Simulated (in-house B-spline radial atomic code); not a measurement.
# Er³⁷⁺: binding energies from hole states

Wanted: ΔSCF binding energies of Er³⁷⁺.

Method: Dirac-Hartree-Fock, average of configuration, Fermi nucleus, basis-set limit. Code: in-house B-spline radial atomic code version 1.

### Step 1. Starting point

- element: erbium (Z = 68)
- charge: +37
- electrons: 31
- configuration: [Ar] 3d10 4s2 4p1
- Hamiltonian: Dirac-Coulomb
- nucleus: Fermi, rms radius 5.252 fm

Outer shells as boxes (Hund's rule):

[Ar] 3d10 4s2 4p1
```
[Ar] core
3d [↑↓][↑↓][↑↓][↑↓][↑↓]
4s [↑↓]
4p [↑ ][  ][  ]
```

The boxes draw the filling by Hund's rule, which heavy ions in jj coupling don't follow; these runs average over all states of the configuration.

Settings of the run:

```ini
Z = 68
electrons = 31.0
configuration = [Ar] 3d10 4s2 4p1
hamiltonian = dirac
method = hf
spin_polarised = False
nucleus = fermi
rms_radius = 5.2516
mass_number = 166
atomic_mass = 165.930301067
speed_of_light = 137.035999084
```

The reference is known from an earlier run: -12274.351953 hartree in all. Up to eight levels, counted from the top:

| orbital | occupation | energy (eV) | <r> (bohr) |
| --- | --- | --- | --- |
| 3s1/2 | 2 | -3772.91 | 0.2206 |
| 3p1/2 | 2 | -3561.25 | 0.2107 |
| 3p3/2 | 4 | -3356.94 | 0.2231 |
| 3d3/2 | 4 | -3010.12 | 0.1961 |
| 3d5/2 | 6 | -2965.56 | 0.2001 |
| 4s1/2 | 2 | -1758.50 | 0.4481 |
| 4p1/2 | 0.333333 | -1680.24 | 0.4456 |
| 4p3/2 | 0.666667 | -1616.97 | 0.4635 |

### Step 2. The 1s hole

Changes to the settings of step 1:

```diff
@@ -1,4 +1,4 @@
 Z = 68
-electrons = 31.0
-configuration = [Ar] 3d10 4s2 4p1
+electrons = 30.0
+configuration = 1s1 2s2 2p6 3s2 3p6 3d10 4s2 4p1
 hamiltonian = dirac
```

From the run's result record (rounded, not every field):

```text
status: converged
scf [iteration, energy, orbital gradient]:
  - [1, -9976.8239235, 6.99]
  - [2, -10087.9168922, 1.3]
  - [3, -10090.9295019, 0.545]
  - [4, -10091.4552723, 0.228]
  - [5, -10091.5612248, 0.0373]
  - [6, -10091.5645473, 0.000266]
  - [7, -10091.5645474, 1.42e-05]
  - [8, -10091.5645474, 1.49e-07]
energy [hartree]: {"total": -10091.5645474, "kinetic": 11104.477022, "nuclear": -23413.3269568, "coulomb": 2383.30043245, "exact_exchange": -166.015045065}
breit [hartree]: {"gaunt": 6.827774, "retardation": -0.9051269, "frequency_dependence": -0.1160808}
qed [hartree]: {"self_energy": 6.170344, "uehling": -1.025946, "wichmann_kroll": 0.03572618}
recoil [hartree]: 0.02342636
total_with_corrections [hartree]: -10080.5544301
orbitals [hartree, bohr; first row names the columns]:
  - ["name", "occ", "eps", "<r>"]
  - ["1s1/2", 1.0, -2227.5446, 0.020315]
  - ["2s1/2", 2.0, -432.29914, 0.084732]
  - ["2p1/2", 2.0, -417.13335, 0.07028]
  - ["2p3/2", 4.0, -381.49018, 0.0775]
  - ["3s1/2", 2.0, -143.92321, 0.21749]
  - ["3p1/2", 2.0, -136.62622, 0.20678]
  - ["3p3/2", 4.0, -128.68557, 0.21925]
  - ["3d3/2", 4.0, -115.86594, 0.1922]
  - ["3d5/2", 6.0, -114.10377, 0.19616]
  - ["4s1/2", 2.0, -67.460603, 0.44037]
  - ["4p1/2", 0.33333, -64.711226, 0.43625]
  - ["4p3/2", 0.66667, -62.234612, 0.45413]
sum_r [bohr^k]: {"-1": 344.3239, "1": 5.640502, "2": 1.59275}
energy_minus_base [hartree]: 2182.78741
energy_minus_base_with_corrections [hartree]: 2173.09643
```

Run time: 0.73 s. Hardware: 1 thread, shared host.

energy_minus_base is the energy less that of the reference run.

### Step 3. The 2s hole

Changes to the settings of step 2:

```diff
@@ -2,3 +2,3 @@
 electrons = 30.0
-configuration = 1s1 2s2 2p6 3s2 3p6 3d10 4s2 4p1
+configuration = 1s2 2s1 2p6 3s2 3p6 3d10 4s2 4p1
 hamiltonian = dirac
```

Result record:

```text
status: converged
scf [iteration, energy, orbital gradient]:
  - [1, -11747.1747119, 8.01]
  - [2, -11851.742139, 1.64]
  - [3, -11854.4456053, 0.679]
  - [4, -11854.9210593, 0.28]
  - [5, -11855.0178675, 0.0486]
  - [6, -11855.0207934, 0.000298]
  - [7, -11855.0207936, 1.81e-05]
  - [8, -11855.0207936, 1.92e-07]
energy [hartree]: {"total": -11855.0207936, "kinetic": 13109.1887597, "nuclear": -27253.6274012, "coulomb": 2485.85055003, "exact_exchange": -196.432702077}
breit [hartree]: {"gaunt": 13.06107, "retardation": -1.363231, "frequency_dependence": -0.219275}
qed [hartree]: {"self_energy": 9.624048, "uehling": -1.653379, "wichmann_kroll": 0.05764883}
recoil [hartree]: 0.02552614
total_with_corrections [hartree]: -11835.4883864
orbitals [hartree, bohr; first row names the columns]:
  - ["name", "occ", "eps", "<r>"]
  - ["1s1/2", 2.0, -2196.8549, 0.020365]
  - ["2s1/2", 1.0, -429.17595, 0.085612]
  - ["2p1/2", 2.0, -411.0559, 0.071049]
  - ["2p3/2", 4.0, -376.75536, 0.078201]
  - ["3s1/2", 2.0, -143.13652, 0.21837]
  - ["3p1/2", 2.0, -135.73331, 0.20811]
  - ["3p3/2", 4.0, -128.00829, 0.22039]
  - ["3d3/2", 4.0, -115.6915, 0.1928]
  - ["3d5/2", 6.0, -113.96281, 0.19669]
  - ["4s1/2", 2.0, -67.22135, 0.44186]
  - ["4p1/2", 0.33333, -64.437512, 0.43814]
  - ["4p3/2", 0.66667, -62.019819, 0.45573]
sum_r [bohr^k]: {"-1": 400.8051, "1": 5.600703, "2": 1.597388}
energy_minus_base [hartree]: 419.331159
energy_minus_base_with_corrections [hartree]: 418.16247
```

Wall time 0.73 s (1 thread, shared host).

### Step 4. The 2p1/2 hole

In configurations, a minus sign after the shell means j = l − 1/2 and a plus sign j = l + 1/2; the count of electrons follows.

Changes to the settings of step 3:

```diff
@@ -2,3 +2,3 @@
 electrons = 30.0
-configuration = 1s2 2s1 2p6 3s2 3p6 3d10 4s2 4p1
+configuration = 1s2 2s2 2p-1 2p+4 3s2 3p6 3d10 4s2 4p1
 hamiltonian = dirac
```

Result record:

```text
status: converged
scf [iteration, energy, orbital gradient]:
  - [1, -11763.6661589, 7.71]
  - [2, -11869.6571169, 1.64]
  - [3, -11872.4121869, 0.674]
  - [4, -11872.8969695, 0.281]
  - [5, -11872.9957262, 0.0502]
  - [6, -11872.9987042, 0.000279]
  - [7, -11872.9987044, 1.45e-05]
  - [8, -11872.9987044, 1.52e-07]
energy [hartree]: {"total": -11872.9987044, "kinetic": 13133.6696001, "nuclear": -27281.0806217, "coulomb": 2471.48146516, "exact_exchange": -197.069147946}
breit [hartree]: {"gaunt": 12.52211, "retardation": -1.283137, "frequency_dependence": -0.2113059}
qed [hartree]: {"self_energy": 10.18881, "uehling": -1.744424, "wichmann_kroll": 0.0607113}
recoil [hartree]: 0.02727581
total_with_corrections [hartree]: -11853.4386679
orbitals [hartree, bohr; first row names the columns]:
  - ["name", "occ", "eps", "<r>"]
  - ["1s1/2", 2.0, -2199.4847, 0.02035]
  - ["2s1/2", 2.0, -428.89314, 0.085259]
  - ["2p1/2", 1.0, -413.2942, 0.071264]
  - ["2p3/2", 4.0, -378.30441, 0.07806]
  - ["3s1/2", 2.0, -143.38718, 0.21825]
  - ["3p1/2", 2.0, -135.67892, 0.20787]
  - ["3p3/2", 4.0, -128.17662, 0.22011]
  - ["3d3/2", 4.0, -115.63276, 0.19286]
  - ["3d5/2", 6.0, -114.08469, 0.19639]
  - ["4s1/2", 2.0, -67.291259, 0.44146]
  - ["4p1/2", 0.33333, -64.432472, 0.43815]
  - ["4p3/2", 0.66667, -62.07138, 0.45535]
sum_r [bohr^k]: {"-1": 401.2098, "1": 5.60972, "2": 1.596977}
energy_minus_base [hartree]: 401.353248
energy_minus_base_with_corrections [hartree]: 400.212189
```

Run time: 0.73 s. Hardware: 1 thread, shared host.

### Step 5. The 2p3/2 hole

Changes to the settings of step 4:

```diff
@@ -2,3 +2,3 @@
 electrons = 30.0
-configuration = 1s2 2s2 2p-1 2p+4 3s2 3p6 3d10 4s2 4p1
+configuration = 1s2 2s2 2p-2 2p+3 3s2 3p6 3d10 4s2 4p1
 hamiltonian = dirac
```

Result record:

```text
status: converged
scf [iteration, energy, orbital gradient]:
  - [1, -11798.358292, 7.2]
  - [2, -11903.5116908, 1.6]
  - [3, -11906.2290595, 0.67]
  - [4, -11906.7072805, 0.279]
  - [5, -11906.8046781, 0.0471]
  - [6, -11906.8076219, 0.000283]
  - [7, -11906.8076221, 1.42e-05]
  - [8, -11906.8076221, 1.65e-07]
energy [hartree]: {"total": -11906.8076221, "kinetic": 13247.1175921, "nuclear": -27435.4846804, "coulomb": 2479.67077509, "exact_exchange": -198.111308805}
breit [hartree]: {"gaunt": 12.90595, "retardation": -1.283001, "frequency_dependence": -0.1684046}
qed [hartree]: {"self_energy": 10.14497, "uehling": -1.750265, "wichmann_kroll": 0.06094197}
recoil [hartree]: 0.02705517
total_with_corrections [hartree]: -11886.8703799
orbitals [hartree, bohr; first row names the columns]:
  - ["name", "occ", "eps", "<r>"]
  - ["1s1/2", 2.0, -2197.7593, 0.020355]
  - ["2s1/2", 2.0, -428.48116, 0.085305]
  - ["2p1/2", 2.0, -412.1896, 0.070996]
  - ["2p3/2", 3.0, -377.98776, 0.078492]
  - ["3s1/2", 2.0, -143.32716, 0.21834]
  - ["3p1/2", 2.0, -135.83998, 0.20795]
  - ["3p3/2", 4.0, -128.00474, 0.22006]
  - ["3d3/2", 4.0, -115.77444, 0.19261]
  - ["3d5/2", 6.0, -113.93192, 0.19672]
  - ["4s1/2", 2.0, -67.272553, 0.44158]
  - ["4p1/2", 0.33333, -64.468529, 0.43793]
  - ["4p3/2", 0.66667, -62.021528, 0.4557]
sum_r [bohr^k]: {"-1": 403.4805, "1": 5.605301, "2": 1.597172}
energy_minus_base [hartree]: 367.544331
energy_minus_base_with_corrections [hartree]: 366.780477
```

Wall time 0.73 s (1 thread, shared host).

### Step 6. The 3s hole

Changes to the settings of step 5:

```diff
@@ -2,3 +2,3 @@
 electrons = 30.0
-configuration = 1s2 2s2 2p-2 2p+3 3s2 3p6 3d10 4s2 4p1
+configuration = 1s2 2s2 2p6 3s1 3p6 3d10 4s2 4p1
 hamiltonian = dirac
```

Result record:

```text
status: converged
scf [iteration, energy, orbital gradient]:
  - [1, -12040.6089988, 6.67]
  - [2, -12133.0459013, 1.22]
  - [3, -12135.3434207, 0.513]
  - [4, -12135.7479691, 0.217]
  - [5, -12135.8306679, 0.0328]
  - [6, -12135.8331256, 0.000284]
  - [7, -12135.8331257, 1.45e-05]
  - [8, -12135.8331257, 1.56e-07]
energy [hartree]: {"total": -12135.8331257, "kinetic": 13455.9468408, "nuclear": -27944.230371, "coulomb": 2558.65408742, "exact_exchange": -206.203682911}
breit [hartree]: {"gaunt": 13.66426, "retardation": -1.411414, "frequency_dependence": -0.2130558}
qed [hartree]: {"self_energy": 10.0509, "uehling": -1.725576, "wichmann_kroll": 0.06011447}
recoil [hartree]: 0.02630229
total_with_corrections [hartree]: -12115.3816031
orbitals [hartree, bohr; first row names the columns]:
  - ["name", "occ", "eps", "<r>"]
  - ["1s1/2", 2.0, -2189.9339, 0.020365]
  - ["2s1/2", 2.0, -424.52984, 0.085684]
  - ["2p1/2", 2.0, -406.94315, 0.071371]
  - ["2p3/2", 4.0, -372.99304, 0.078558]
  - ["3s1/2", 1.0, -142.46025, 0.22039]
  - ["3p1/2", 2.0, -134.31934, 0.20958]
  - ["3p3/2", 4.0, -126.71539, 0.22197]
  - ["3d3/2", 4.0, -114.42298, 0.19473]
  - ["3d5/2", 6.0, -112.75753, 0.1986]
  - ["4s1/2", 2.0, -66.931386, 0.44293]
  - ["4p1/2", 0.33333, -64.136597, 0.44011]
  - ["4p3/2", 0.66667, -61.73634, 0.45769]
sum_r [bohr^k]: {"-1": 410.9618, "1": 5.504717, "2": 1.571059}
energy_minus_base [hartree]: 138.518827
energy_minus_base_with_corrections [hartree]: 138.269253
```

It took 0.74 s on 1 thread, shared host.

### Step 7. The 3p1/2 hole

Changes to the settings of step 6:

```diff
@@ -2,3 +2,3 @@
 electrons = 30.0
-configuration = 1s2 2s2 2p6 3s1 3p6 3d10 4s2 4p1
+configuration = 1s2 2s2 2p6 3s2 3p-1 3p+4 3d10 4s2 4p1
 hamiltonian = dirac
```

Result record:

```text
status: converged
scf [iteration, energy, orbital gradient]:
  - [1, -12048.8436434, 6.68]
  - [2, -12140.956766, 1.1]
  - [3, -12143.1611284, 0.461]
  - [4, -12143.5518558, 0.195]
  - [5, -12143.6325239, 0.0315]
  - [6, -12143.6348315, 0.00026]
  - [7, -12143.6348316, 1.38e-05]
  - [8, -12143.6348316, 1.73e-07]
energy [hartree]: {"total": -12143.6348316, "kinetic": 13465.9044751, "nuclear": -27957.0258892, "coulomb": 2554.19900165, "exact_exchange": -206.712419175}
breit [hartree]: {"gaunt": 13.55854, "retardation": -1.3961, "frequency_dependence": -0.212917}
qed [hartree]: {"self_energy": 10.17985, "uehling": -1.74605, "wichmann_kroll": 0.06079987}
recoil [hartree]: 0.02668342
total_with_corrections [hartree]: -12123.1640243
orbitals [hartree, bohr; first row names the columns]:
  - ["name", "occ", "eps", "<r>"]
  - ["1s1/2", 2.0, -2190.4013, 0.020363]
  - ["2s1/2", 2.0, -424.90177, 0.085588]
  - ["2p1/2", 2.0, -407.00306, 0.07144]
  - ["2p3/2", 4.0, -373.27742, 0.078536]
  - ["3s1/2", 2.0, -142.09663, 0.21962]
  - ["3p1/2", 1.0, -134.85634, 0.20914]
  - ["3p3/2", 4.0, -127.03437, 0.2218]
  - ["3d3/2", 4.0, -114.29797, 0.19459]
  - ["3d5/2", 6.0, -112.91635, 0.1985]
  - ["4s1/2", 2.0, -67.00417, 0.44319]
  - ["4p1/2", 0.33333, -64.085176, 0.44084]
  - ["4p3/2", 0.66667, -61.768726, 0.4575]
sum_r [bohr^k]: {"-1": 411.1502, "1": 5.51215, "2": 1.573526}
energy_minus_base [hartree]: 130.717121
energy_minus_base_with_corrections [hartree]: 130.486832
```

Run time: 0.73 s. Hardware: 1 thread, shared host.

[end of part 1 of 2]
